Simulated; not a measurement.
# SnO: a shear that moves c along a, part 3 of 3

A series on SnO: a shear that moves c along a, +0 to +12 %; the cell is held and the atoms relax. Wanted: energy, stress and any gap along the series.

DFT r2SCAN, scalar-relativistic, plane waves, PAW. The steps go on from the part before.

**12. Strain +8.0 %**

input.yaml reads:

```yaml
crystal:
  lattice:
    - [3.8078423175, 0.0, 0.0]
    - [0.0, 3.8078423175, 0.0]
    - [0.3948901073, 0.0, 4.936126341]
  atoms:
    - { symbol: Sn, position: [-0.0149689094, 0.5, 0.2322105819] }
    - { symbol: Sn, position: [0.5149689094, 0.0, 0.7677894181] }
    - { symbol: O, position: [0.5023360901, 0.5, 0.0001494897] }
    - { symbol: O, position: [-0.0023360901, 0.0, -0.0001494897] }
basis:
  ecutwfc: 500
kpoints:
  mp_grid: { grid: [10, 10, 8] }
hamiltonian:
  xc: r2scan
scf:
  occupations: { method: gaussian, width: 0.01 }
output:
  forces: true
  stress: true
  eigenvalues: true
relax:
  adjacent_minimum: "off"
  f_tol: 0.008
  max_steps: 40
```

Launch:

```sh
dft run input.yaml --threads 1 --pin off --max-ram 2560MiB --backend cpu --events-out ev --progress --plain --runs-dir out
```

What it wrote:

```text
Warning: output.stress: scf.convergence.dr2_threshold = 6.4e-8 eV (the default of a walk held to its f_tol) is looser than the 4e-10 eV advised for a printed stress (1e-10 eV for each atom of the cell: 4). What an SCF threshold leaves in a stress goes as its square root, and in the free energy as the threshold itself, and one threshold admits the most on a small cell: of the crystals measured, under no hybrid functional and no lock of the moments, on runs that ended without the residual-converged pass, on stresses that held no estimate of that error, the worst erred by over 100 MPa in a component at 1e-7 eV an atom and by under 5 at 1e-10. Every solve of this run answers to scf.convergence.dr2_threshold, and the tensor of one is reported: a single SCF on the reported geometry and on this run's grids (its basis.xc_grid and basis.ecutrho_ratio typed), with scf.convergence.dr2_threshold at 4e-10 eV or tighter, prints it and tightens no other solve. Else set scf.convergence.dr2_threshold to 4e-10 eV or tighter. The threshold is an SCF's pass mark: one that does not reach it within its budget of iterations ends unconverged, or closes short of it on a stop that the run arms, and scf.convergence.dr2_threshold's page says what that costs each kind of run
Warning: RAYON_NUM_THREADS=1 ignored (pool sized by the plan → 1); use --threads N
Engine: dft, x86_64-unknown-linux-gnu
Pseudopotentials: kind: paw
Pseudopotential: Sn, paw, valence charge 14, recommended cutoff 500 eV (meta_gga), Sn.paw
Pseudopotential: O, paw, valence charge 6, recommended cutoff 500 eV (meta_gga), O.paw
Functional definition: r2SCAN
  parameter k0 = 0.174
  parameter k1 = 0.065
  parameter a1 = 4.9479
  exchange = r2scan_x(k0 = k0, k1 = k1, a1 = a1)
  correlation = r2scan_c
Crystal: 4 atoms, lattice volume = 71.572 Å³
Basis set: ecut = 500 eV, 1797 PW (Γ), exchange–correlation on 120×120×160 points (64 copies of the dense FFT grid, shifted against one another)
Bands: 24, of which v1, the nominal top of the filled ones, is band 20 counted from 1 (19 counted from 0)
Symmetry: 4 space group operations
Space group: P21/m (ITA 11), of the structure as read, at distance tolerance 4.2e-5 Å
k-points: 252 of 800
Non-local potential: Sn, projectors of the file, l = 0: 2, l = 1: 2, l = 2: 2, l = 3: 2
Non-local potential: O, projectors of the file, l = 0: 2, l = 1: 2, l = 2: 1
PAW form: soft (Blöchl's): semilocal exchange-correlation on the pseudo side does not see the compensation charge
PAW frozen core: Sn, regenerated for the run's functional (the file was generated under x = pbe(κ = 0.804, μ = 0.2195149727645171), c = pbe(β = 0.06672455060314922))
PAW frozen core: O, regenerated for the run's functional (the file was generated under x = pbe(κ = 0.804, μ = 0.2195149727645171), c = pbe(β = 0.06672455060314922))
PAW one-centre angular grid: Sn, 590 points (default); XC on 249 of its mesh's 2787 points in the sphere
PAW one-centre angular grid: O, 302 points (default); XC on 160 Gauss nodes
Initial density: superposition of atomic densities (neutral atoms: chi_scale 0, normalization atom), corrected by the library's trained network
Initial wavefunctions: pseudopotential atomic-orbital guess
Functional: x = r2scan, c = r2scan; τ floored in thin density (d = 2e-4 eV/Å³)
SCF iter   1: F=—  HF=-13214.572715 eV  |F-HF|=—  |Δ(HF+E_count)|=         —  Δρ=8.21e-3  dr2=4.33e-2  dr2_τ=1.16e-1  ethr=1.77e-3  ⟨swp⟩=6.2  Hψ=28226  notcnv=0
preconditioner: auto → Resta (q_TF=auto, 2.476 Å⁻¹)  ε∞=3.1  [insulator: Δε(μ)=0.421 eV  Ē_g=19.067 eV  σ=0.010 eV  W_gap=1.00  n_scr=18 (ndim 8)  ℏωp=27.8 eV  f_vac=0.026  D(μ)=0.00/eV (n_scr^D=0)  ε∞_Penn≈3.1]
SCF iter   2: F=—  HF=-13214.652082 eV  |F-HF|=—  |Δ(HF+E_count)|=   7.94e-2  Δρ=4.94e-3  dr2=1.02e-2  dr2_τ=8.53e-4  ethr=1.08e-4  ⟨swp⟩=2.5  Hψ=11775  notcnv=0
SCF iter   3: F=—  HF=-13214.652596 eV  |F-HF|=—  |Δ(HF+E_count)|=   5.15e-4  Δρ=1.13e-3  dr2=7.70e-4  dr2_τ=9.88e-5  ethr=2.55e-5  ⟨swp⟩=3.0  Hψ=11831  notcnv=0
SCF iter   4: F=—  HF=-13214.652730 eV  |F-HF|=—  |Δ(HF+E_count)|=   1.34e-4  Δρ=2.87e-4  dr2=5.65e-5  dr2_τ=4.34e-6  ethr=1.93e-6  ⟨swp⟩=2.0  Hψ=9337  notcnv=0
SCF iter   5: F=—  HF=-13214.652742 eV  |F-HF|=—  |Δ(HF+E_count)|=   1.18e-5  Δρ=1.27e-4  dr2=1.19e-5  dr2_τ=7.45e-7  ethr=1.41e-7  ⟨swp⟩=2.0  Hψ=8162  notcnv=0
SCF iter   6: F=-13214.652742 eV  HF=-13214.652742 eV  |F-HF|=2.80e-8  |Δ(HF+E_count)|=   3.28e-7  Δρ=2.61e-5  dr2=5.06e-7  dr2_τ=2.28e-8  ethr=4.00e-9  ⟨swp⟩=4.1  Hψ=26795  notcnv=0
SCF 1 converged in 6 iterations: F = -13214.652742 eV  dr2 = 5.06e-7
relax step   1: F+E_penalty+E_count = -13214.65274211 eV  Δ(F+E_penalty+E_count) = +0.000e0 eV  max|allowed force component| = 1.146e-1 eV/Å  Δτ_max = 0.0000 Å  (6 SCF iters, dr2 threshold 1.60e-6 eV, accepted)
[... 9 lines left out ...]
relax step   2: F+E_penalty+E_count = -13214.65403157 eV  Δ(F+E_penalty+E_count) = -1.289e-3 eV  max|allowed force component| = 9.813e-2 eV/Å  Δτ_max = 0.0115 Å  (4 SCF iters, dr2 threshold 8.21e-7 eV, accepted)
[... 6 lines left out ...]
relax step   3: F+E_penalty+E_count = -13214.65480479 eV  Δ(F+E_penalty+E_count) = -7.732e-4 eV  max|allowed force component| = 5.944e-2 eV/Å  Δτ_max = 0.0113 Å  (4 SCF iters, dr2 threshold 6.02e-7 eV, accepted)
[... 6 lines left out ...]
relax step   4: F+E_penalty+E_count = -13214.65504086 eV  Δ(F+E_penalty+E_count) = -2.361e-4 eV  max|allowed force component| = 3.183e-2 eV/Å  Δτ_max = 0.0055 Å  (4 SCF iters, dr2 threshold 1.30e-6 eV, accepted)
[... 7 lines left out ...]
relax step   5: F+E_penalty+E_count = -13214.65505783 eV  Δ(F+E_penalty+E_count) = -1.697e-5 eV  max|allowed force component| = 2.923e-2 eV/Å  Δτ_max = 0.0031 Å  (5 SCF iters, dr2 threshold 2.90e-7 eV, accepted)
[... 6 lines left out ...]
relax step   6: F+E_penalty+E_count = -13214.65510624 eV  Δ(F+E_penalty+E_count) = -4.841e-5 eV  max|allowed force component| = 2.085e-4 eV/Å  Δτ_max = 0.0014 Å  (4 SCF iters, dr2 threshold 2.45e-7 eV, accepted)
[... 5 lines left out ...]
relax step   7: F+E_penalty+E_count = -13214.65510631 eV  Δ(F+E_penalty+E_count) = -7.256e-8 eV  max|allowed force component| = 2.056e-4 eV/Å  Δτ_max = 0.0000 Å  (2 SCF iters, accepted)
```

It took 4.7 min on 1 thread of Intel Xeon Platinum 8375C at 2.90GHz (Ice Lake), shared host.

The run hit its time limit, so its numbers aren't used.

**13. At +12.0 %**

input.yaml: that of step 12 with these lines changed.

```diff
@@ -4,3 +4,3 @@
     - [0.0, 3.8078423175, 0.0]
-    - [0.3948901073, 0.0, 4.936126341]
+    - [0.5923351609, 0.0, 4.936126341]
   atoms:
```

Launch:

```sh
dft run input.yaml --threads 1 --pin off --max-ram 2560MiB --backend cpu --events-out ev --progress --plain --runs-dir out
```

What it wrote:

```text
Warning: output.stress: scf.convergence.dr2_threshold = 6.4e-8 eV (the default of a walk held to its f_tol) is looser than the 4e-10 eV advised for a printed stress (1e-10 eV for each atom of the cell: 4). What an SCF threshold leaves in a stress goes as its square root, and in the free energy as the threshold itself, and one threshold admits the most on a small cell: of the crystals measured, under no hybrid functional and no lock of the moments, on runs that ended without the residual-converged pass, on stresses that held no estimate of that error, the worst erred by over 100 MPa in a component at 1e-7 eV an atom and by under 5 at 1e-10. Every solve of this run answers to scf.convergence.dr2_threshold, and the tensor of one is reported: a single SCF on the reported geometry and on this run's grids (its basis.xc_grid and basis.ecutrho_ratio typed), with scf.convergence.dr2_threshold at 4e-10 eV or tighter, prints it and tightens no other solve. Else set scf.convergence.dr2_threshold to 4e-10 eV or tighter. The threshold is an SCF's pass mark: one that does not reach it within its budget of iterations ends unconverged, or closes short of it on a stop that the run arms, and scf.convergence.dr2_threshold's page says what that costs each kind of run
Warning: RAYON_NUM_THREADS=1 ignored (pool sized by the plan → 1); use --threads N
Engine: dft, x86_64-unknown-linux-gnu
Pseudopotentials: kind: paw
Pseudopotential: Sn, paw, valence charge 14, recommended cutoff 500 eV (meta_gga), Sn.paw
Pseudopotential: O, paw, valence charge 6, recommended cutoff 500 eV (meta_gga), O.paw
Functional definition: r2SCAN
  parameter k0 = 0.174
  parameter k1 = 0.065
  parameter a1 = 4.9479
  exchange = r2scan_x(k0 = k0, k1 = k1, a1 = a1)
  correlation = r2scan_c
Crystal: 4 atoms, lattice volume = 71.572 Å³
Basis set: ecut = 500 eV, 1799 PW (Γ), exchange–correlation on 120×120×160 points (64 copies of the dense FFT grid, shifted against one another)
Bands: 24, of which v1, the nominal top of the filled ones, is band 20 counted from 1 (19 counted from 0)
Symmetry: 4 space group operations
Space group: P21/m (ITA 11), of the structure as read, at distance tolerance 4.2e-5 Å
k-points: 252 of 800
Non-local potential: Sn, projectors of the file, l = 0: 2, l = 1: 2, l = 2: 2, l = 3: 2
Non-local potential: O, projectors of the file, l = 0: 2, l = 1: 2, l = 2: 1
PAW form: soft (Blöchl's): semilocal exchange-correlation on the pseudo side does not see the compensation charge
PAW frozen core: Sn, regenerated for the run's functional (the file was generated under x = pbe(κ = 0.804, μ = 0.2195149727645171), c = pbe(β = 0.06672455060314922))
PAW frozen core: O, regenerated for the run's functional (the file was generated under x = pbe(κ = 0.804, μ = 0.2195149727645171), c = pbe(β = 0.06672455060314922))
PAW one-centre angular grid: Sn, 590 points (default); XC on 249 of its mesh's 2787 points in the sphere
PAW one-centre angular grid: O, 302 points (default); XC on 160 Gauss nodes
Initial density: superposition of atomic densities (neutral atoms: chi_scale 0, normalization atom), corrected by the library's trained network
Initial wavefunctions: pseudopotential atomic-orbital guess
Functional: x = r2scan, c = r2scan; τ floored in thin density (d = 2e-4 eV/Å³)
SCF iter   1: F=—  HF=-13214.507119 eV  |F-HF|=—  |Δ(HF+E_count)|=         —  Δρ=8.26e-3  dr2=4.44e-2  dr2_τ=1.18e-1  ethr=1.77e-3  ⟨swp⟩=6.2  Hψ=28188  notcnv=0
preconditioner: auto → Resta (q_TF=auto, 2.476 Å⁻¹)  ε∞=3.1  [insulator: Δε(μ)=0.345 eV  Ē_g=19.055 eV  σ=0.010 eV  W_gap=1.00  n_scr=18 (ndim 8)  ℏωp=27.8 eV  f_vac=0.027  D(μ)=0.00/eV (n_scr^D=0)  ε∞_Penn≈3.1]
SCF iter   2: F=—  HF=-13214.587006 eV  |F-HF|=—  |Δ(HF+E_count)|=   7.99e-2  Δρ=4.95e-3  dr2=1.02e-2  dr2_τ=8.83e-4  ethr=1.11e-4  ⟨swp⟩=2.5  Hψ=11780  notcnv=0
SCF iter   3: F=—  HF=-13214.587562 eV  |F-HF|=—  |Δ(HF+E_count)|=   5.56e-4  Δρ=1.19e-3  dr2=8.41e-4  dr2_τ=9.95e-5  ethr=2.55e-5  ⟨swp⟩=3.0  Hψ=11761  notcnv=0
SCF iter   4: F=—  HF=-13214.587708 eV  |F-HF|=—  |Δ(HF+E_count)|=   1.45e-4  Δρ=2.87e-4  dr2=5.62e-5  dr2_τ=4.22e-6  ethr=2.10e-6  ⟨swp⟩=2.0  Hψ=9313  notcnv=0
SCF iter   5: F=—  HF=-13214.587721 eV  |F-HF|=—  |Δ(HF+E_count)|=   1.33e-5  Δρ=1.29e-4  dr2=1.25e-5  dr2_τ=7.79e-7  ethr=1.41e-7  ⟨swp⟩=2.0  Hψ=8165  notcnv=0
SCF iter   6: F=-13214.587721 eV  HF=-13214.587721 eV  |F-HF|=8.42e-8  |Δ(HF+E_count)|=   9.29e-8  Δρ=2.77e-5  dr2=5.87e-7  dr2_τ=2.22e-8  ethr=4.00e-9  ⟨swp⟩=4.0  Hψ=26488  notcnv=0
SCF 1 converged in 6 iterations: F = -13214.587721 eV  dr2 = 5.87e-7
relax step   1: F+E_penalty+E_count = -13214.58772097 eV  Δ(F+E_penalty+E_count) = +0.000e0 eV  max|allowed force component| = 3.498e-1 eV/Å  Δτ_max = 0.0000 Å  (6 SCF iters, dr2 threshold 1.60e-6 eV, accepted)
[... 10 lines left out ...]
relax step   2: F+E_penalty+E_count = -13214.59937161 eV  Δ(F+E_penalty+E_count) = -1.165e-2 eV  max|allowed force component| = 2.944e-1 eV/Å  Δτ_max = 0.0342 Å  (5 SCF iters, dr2 threshold 7.65e-6 eV, accepted)
[... 7 lines left out ...]
relax step   3: F+E_penalty+E_count = -13214.60808980 eV  Δ(F+E_penalty+E_count) = -8.718e-3 eV  max|allowed force component| = 9.580e-2 eV/Å  Δτ_max = 0.0280 Å  (5 SCF iters, dr2 threshold 5.42e-6 eV, accepted)
[... 7 lines left out ...]
relax step   4: F+E_penalty+E_count = -13214.60900302 eV  Δ(F+E_penalty+E_count) = -9.132e-4 eV  max|allowed force component| = 6.158e-2 eV/Å  Δτ_max = 0.0083 Å  (5 SCF iters, dr2 threshold 9.72e-7 eV, accepted)
[... 7 lines left out ...]
relax step   5: F+E_penalty+E_count = -13214.60920445 eV  Δ(F+E_penalty+E_count) = -2.014e-4 eV  max|allowed force component| = 1.849e-3 eV/Å  Δτ_max = 0.0032 Å  (5 SCF iters, dr2 threshold 4.01e-7 eV, accepted)
iter 1 solved again at ethr=8.25e-11 eV; its pass at ethr=3.10e-3 eV (dr2=3.30e-8 eV) is discarded
SCF iter   1: F=—  HF=-13214.609204 eV  |F-HF|=—  |Δ(HF+E_count)|=         —  Δρ=8.58e-6  dr2=3.30e-8  dr2_τ=2.31e-9  ethr=8.25e-11  ⟨swp⟩=1.0  Hψ=18147  notcnv=0
preconditioner: auto → Resta (q_TF=auto, 2.476 Å⁻¹)  ε∞=3.1  [insulator: Δε(μ)=0.368 eV  Ē_g=19.049 eV  σ=0.010 eV  W_gap=1.00  n_scr=18 (ndim 8)  ℏωp=27.8 eV  f_vac=0.028  D(μ)=0.00/eV (n_scr^D=0)  ε∞_Penn≈3.1]
Step cancelled. What follows is not a result of the run: it is the report of the last solve that finished, which converged after 5 SCF iterations.
Free energy (F): -13214.609204 eV
Harris-Foulkes:  -13214.609204 eV  (|F-HF|=8.28e-9)
Internal energy: -13214.609204 eV  (E = F + TS)
E sigma→0 (E₀):  -13214.609204 eV
Fermi energy:    9.905892 eV
--- Per-component energies (eV) ---
  E_band       = -224.343781
  E_kinetic    = 726.444896
  E_local      = -2783.876930  (includes V_loc(G=0)·N_el)
  E_nonlocal   = 30.027863
  E_hartree    = 1499.427366
  E_xc         = -896.723417
  E_vxc        = -420.227913  (∫ρ·V_xc dr)
  E_paw        = -8639.022983  (= ΣΔE_a)
  E_vpaw       = -801.969867  (= ΣTr[D̂ρ^β])
  E_aug_tail   = 0.002037  (compensation charges beyond the density's cutoff)
  E_vtau       = 26.400653  (kinetic-family band-sum trace: ∫τ·v_τ [+ j·A + Jᵃ·Aᵃ] dr)
  E_ewald      = -3152.294793
  E_core_change = 1.406758  (= ΣΔE_core)
  E_smearing   = -0.000000  (= −TS)
  E_closure    = 0.000000  (closes the sum)
  Σ components = -13214.609204   (vs F -13214.609204, Δ=0.00e0)
--- Forces (eV/Å), atoms counted from 1 ---
  atom   1  Sn    -0.00019291     0.00000000     0.00184922
  atom   2  Sn     0.00019291    -0.00000000    -0.00184922
  atom   3  O     -0.00058294    -0.00000000     0.00064464
  atom   4  O      0.00058294     0.00000000    -0.00064464
  max |Σ_I F_I| component: 3.25e-19 eV/Å
--- Band table (eV; the first three rows and the last of 252) ---
  k-point 0: bands = ["-13.3145", "-12.7620", "-12.7601", "-12.7433", "-12.7063", "-12.6863", "-12.6668", "-12.6646", "-12.6245", "-12.6123", "-11.8723", "-9.1729", "1.6676", "2.7567", "2.9719", "2.9896", "5.7944", "6.0841", "6.1089", "9.7222", "11.9901", "13.9295", "14.6181", "14.8619"]
  k-point 1: bands = ["-13.3127", "-12.7629", "-12.7552", "-12.7416", "-12.7061", "-12.6872", "-12.6668", "-12.6650", "-12.6271", "-12.6173", "-11.8672", "-9.1729", "1.2369", "2.9860", "2.9945", "3.3555", "5.7880", "6.0830", "6.1059", "9.5377", "11.8293", "13.8001", "14.1186", "14.6306"]
  k-point 2: bands = ["-13.3085", "-12.7672", "-12.7414", "-12.7345", "-12.7056", "-12.6891", "-12.6681", "-12.6668", "-12.6339", "-12.6309", "-11.8550", "-9.1728", "0.6845", "3.0127", "3.0206", "4.3979", "5.7732", "6.0800", "6.0984", "8.9349", "11.6569", "13.4592", "13.4835", "14.4302"]
  k-point 251: bands = ["-13.2155", "-13.2155", "-12.7257", "-12.7257", "-12.6937", "-12.6937", "-12.6546", "-12.6546", "-12.6111", "-12.6111", "-10.0654", "-10.0654", "0.3097", "0.3097", "3.7577", "3.7577", "6.7716", "6.7716", "6.8655", "6.8655", "12.2852", "12.2852", "13.7277", "13.7277"]
End of that report.
Error: SIGTERM received: cancelled by the caller after 1 completed SCF iterations
```

It took 3.7 min on 1 thread of Intel Xeon Platinum 8375C at 2.90GHz (Ice Lake), shared host.

Time ran out before the run ended; nothing from it is used below.

**14. All strains together**

```
strain (%)  ΔE (meV/atom)  a (Å)  b (Å)  c (Å)   σxx   σyy   σzz   σyz    σxz   σxy  gap (eV)
      +0.0            0.0  3.808  3.808  4.936  0.00  0.00  0.01  0.00   0.00  0.00    0.36 i
      +2.0            0.6  3.808  3.808  4.937  0.01  0.02  0.04  0.00  -0.52  0.00    0.36 i
      +4.0            2.3  3.808  3.808  4.940  0.05  0.09  0.12  0.00  -1.04  0.00    0.36 i
      +6.0            5.2  3.808  3.808  4.945  0.11  0.19  0.26  0.00  -1.56  0.00    0.36 i
```

ΔE is over the unstrained cell. Stress in GPa, positive in compression, on the Cartesian axes of the input. Gaps are Kohn-Sham gaps over the whole zone (d direct, i indirect).

**15. Results**

The summary covers parts 1 to 3. Changes of volume or cell count from the first structure of part 1.

```
                                                               quantity                                                                      value
                                                           relaxed cell  a = 3.808 Å, b = 3.808 Å, c = 4.936 Å, α = 90.00°, β = 90.00°, γ = 90.00°
                                                   space group (0.01 Å)                                                           P4/nmm (No. 129)
                                                                 volume                                                              17.89 Å³/atom
formation energy (elements from runs with the same settings, not shown)                                                              -1.36 eV/atom
                                                    largest energy cost                                                     5.2 meV/atom at +6.0 %
                             (1/V) d²E/dε², parabola through all points                                                                     26 GPa
```

**Reading.** The relaxed volume is 0.7 % larger than at the start. A parabola through all points has a curvature of 26 GPa, a rough value of the shear constant of this plane and direction.
